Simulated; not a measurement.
ScZn3, space group Fm-3m, a conversion between chain and input file

Program: the program's Python interface.

Contents of `sczn3.yaml`:
```yaml
crystal:
  lattice:
    - [0.0, 3.156388, 3.156388]
    - [3.156388, 0.0, 3.156388]
    - [3.156388, 3.156388, 0.0]
  atoms:
    - { symbol: Sc, position: [0.0, 0.0, 0.0] }
    - { symbol: Zn, position: [0.25, 0.25, 0.25] }
    - { symbol: Zn, position: [0.75, 0.75, 0.75] }
    - { symbol: Zn, position: [0.5, 0.5, 0.5] }
kpoints:
  mp_grid: { grid: [6, 6, 6] }
hamiltonian:
  xc: pbesol
scf:
  occupations: { method: cold, width: 0.05 }
basis:
  ecutwfc: "35 Ry"
output:
  stress: true
  eigenvalues: true
relax:
  f_tol: 0.01
```

Notebook, run cell by cell (the value of a cell's last expression is shown):

In [1]:
```python
import dft as az
```

In [2]:
```python
base = az.Calculation.from_yaml('sczn3.yaml')
print(base.to_python())
```
```text
(
    az.Lattice.of(((0.0, 3.156388, 3.156388), (3.156388, 0.0, 3.156388), (3.156388, 3.156388, 0.0)))
    .atom("Sc", (0.0, 0.0, 0.0))
    .atom("Zn", (0.25, 0.25, 0.25))
    .atom("Zn", (0.75, 0.75, 0.75))
    .atom("Zn", (0.5, 0.5, 0.5))
    .calculation()
    .basis(cutoff=476.19925930478996)
    .kpoints(6, 6, 6)
    .functional("pbesol")
    .occupations(method="cold", width=0.05)
    .relax(force_tolerance=0.01)
    .stress()
    .band_table(publish=True)
)
```

The input is only written out: it wasn't run, and its settings aren't tested. The structure comes from a database and needn't be a stable phase.

Time and hardware: the run behind this (4 atoms in its input) took 0.3 s of wall time on one thread of AMD EPYC 9R45 (Zen 5). The host was shared, so the time is rough. The program was a development build.
